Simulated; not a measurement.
# Molecular dynamics of NaMgF$_{3}$

input.yaml

```yaml
crystal:
  lattice:
    - [-4.139253, 4.139253, 4.139253]
    - [4.139253, -4.139253, 4.139253]
    - [4.139253, 4.139253, -4.139253]
  atoms:
    - { symbol: Na, position: [0.0, 0.0, 0.0] }
    - { symbol: Mg, position: [0.5, 0.5, 0.5] }
    - { symbol: F, position: [0.25, 0.25, 0.5] }
    - { symbol: F, position: [0.25, 0.5, 0.25] }
    - { symbol: F, position: [0.5, 0.25, 0.25] }
    - { symbol: Na, position: [0.5, 0.5, 0.0] }
    - { symbol: Mg, position: [0.0, 0.0, 0.5] }
    - { symbol: F, position: [0.75, 0.75, 0.5] }
    - { symbol: F, position: [0.75, 0.0, 0.25] }
    - { symbol: F, position: [0.0, 0.75, 0.25] }
    - { symbol: Na, position: [0.5, 0.0, 0.5] }
    - { symbol: Mg, position: [0.0, 0.5, 0.0] }
    - { symbol: F, position: [0.75, 0.25, 0.0] }
    - { symbol: F, position: [0.75, 0.5, 0.75] }
    - { symbol: F, position: [0.0, 0.25, 0.75] }
    - { symbol: Na, position: [0.0, 0.5, 0.5] }
    - { symbol: Mg, position: [0.5, 0.0, 0.0] }
    - { symbol: F, position: [0.25, 0.75, 0.0] }
    - { symbol: F, position: [0.25, 0.0, 0.75] }
    - { symbol: F, position: [0.5, 0.75, 0.75] }
basis:
  ecutwfc: 420.0
kpoints:
  mp_grid: { grid: [2, 2, 2] }
hamiltonian:
  xc: pbe
scf:
  occupations: { method: fermi_dirac, width: 0.3 }
  lower_state_search: "off"
md:
  timestep: 2.25
  n_steps: 200
  ensemble: nvt_langevin
  temperature: 3500.0
  initial_velocities: maxwell_boltzmann
  seed: 811514
  friction: 0.02
```

Launched with:

```bash
$ dft run input.yaml --threads 2 --pin off --max-ram 5120MiB --backend cpu --events-out ev --progress --plain --runs-dir out
```

It starts from a structure without forces on its atoms.

Output, in part (step lines):

```
md step     0: t =     0.00 fs  T =  3325.0 K  F+E_penalty+E_count = -23370.74547326 eV  E_kin = 8.595790 eV  (6 SCF iters)
md step     1: t =     2.25 fs  T =  2859.9 K  F+E_penalty+E_count = -23370.68095360 eV  E_kin = 7.393405 eV  (9 SCF iters)
md step     2: t =     4.50 fs  T =  2849.7 K  F+E_penalty+E_count = -23370.50856249 eV  E_kin = 7.367017 eV  (8 SCF iters)
md step     3: t =     6.75 fs  T =  2839.5 K  F+E_penalty+E_count = -23370.24931151 eV  E_kin = 7.340633 eV  (8 SCF iters)
md step     4: t =     9.00 fs  T =  2887.7 K  F+E_penalty+E_count = -23369.91038542 eV  E_kin = 7.465381 eV  (9 SCF iters)
md step     5: t =    11.25 fs  T =  2788.4 K  F+E_penalty+E_count = -23369.51128800 eV  E_kin = 7.208595 eV  (8 SCF iters)
md step     6: t =    13.50 fs  T =  2421.5 K  F+E_penalty+E_count = -23369.08519622 eV  E_kin = 6.260090 eV  (8 SCF iters)
md step     7: t =    15.75 fs  T =  2608.0 K  F+E_penalty+E_count = -23368.63780379 eV  E_kin = 6.742283 eV  (8 SCF iters)
[... lines left out ...]
md step   200: t =   450.00 fs  T =  3485.0 K  F+E_penalty+E_count = -23363.62835751 eV  E_kin = 9.009424 eV  (9 SCF iters)
```

The steps, from the saved trajectory:

| time (fs) | T (K) | potential energy less start (eV) |
| --- | --- | --- |
| 0 | 3325 | 0.000 |
| 13.5 | 2422 | 1.660 |
| 27 | 2235 | 3.962 |
| 40.5 | 2541 | 5.545 |
| 54 | 2959 | 3.911 |
| 67.5 | 2736 | 4.421 |
| 81 | 2991 | 5.823 |
| 94.5 | 3046 | 5.873 |
| 108 | 2587 | 7.168 |
| 121.5 | 3434 | 8.259 |
| 135 | 4022 | 5.336 |
| 148.5 | 2330 | 7.205 |
| 162 | 3000 | 5.883 |
| 175.5 | 2441 | 5.598 |
| 189 | 3374 | 5.227 |
| 202.5 | 3300 | 7.262 |
| 216 | 2714 | 8.793 |
| 229.5 | 2046 | 9.081 |
| 243 | 2903 | 8.257 |
| 256.5 | 2905 | 7.920 |
| 270 | 3864 | 5.285 |
| 283.5 | 3785 | 5.286 |
| 297 | 3854 | 4.995 |
| 310.5 | 3316 | 6.169 |
| 324 | 3551 | 6.883 |
| 337.5 | 2198 | 8.508 |
| 351 | 3441 | 6.978 |
| 364.5 | 3233 | 7.128 |
| 378 | 3564 | 8.075 |
| 391.5 | 3839 | 6.164 |
| 405 | 3095 | 6.486 |
| 418.5 | 3213 | 7.618 |
| 432 | 4358 | 6.753 |
| 445.5 | 3152 | 8.046 |

The run went to its last step. A run of 0.45 ps of so small a system gives no equilibrium averages. Limits of this set-up: coarse k mesh.

Mean squared displacements from the first frame to the last, about the centre of mass: Na 0.60 Å², Mg 0.19 Å², F 0.50 Å².

Last frame:

```xyz
20
Lattice="-4.1393 4.1393 4.1393 4.1393 -4.1393 4.1393 4.1393 4.1393 -4.1393" Properties=species:S:1:pos:R:3
Na 0.591 -0.022 1.136
Mg 2.511 2.045 2.053
F 2.210 1.442 0.337
F 3.096 0.485 2.812
F 0.366 2.231 2.392
Na 0.257 0.796 4.041
Mg 2.206 2.419 -1.831
F 1.856 2.117 4.643
F -1.652 4.599 2.179
F 4.480 -1.908 2.578
Na 0.418 5.024 0.378
Mg 2.722 -2.317 2.272
F -1.639 2.761 4.909
F 2.742 4.367 1.565
F 4.321 2.449 -2.627
Na 4.454 -0.353 -0.210
Mg -2.126 2.551 2.340
F 2.203 -2.352 4.131
F 2.921 4.514 -1.716
F 4.376 3.009 1.318
```

The run took 21 min on 2 threads of Arm Neoverse V1, on a shared host, peak memory 0.81 GiB.
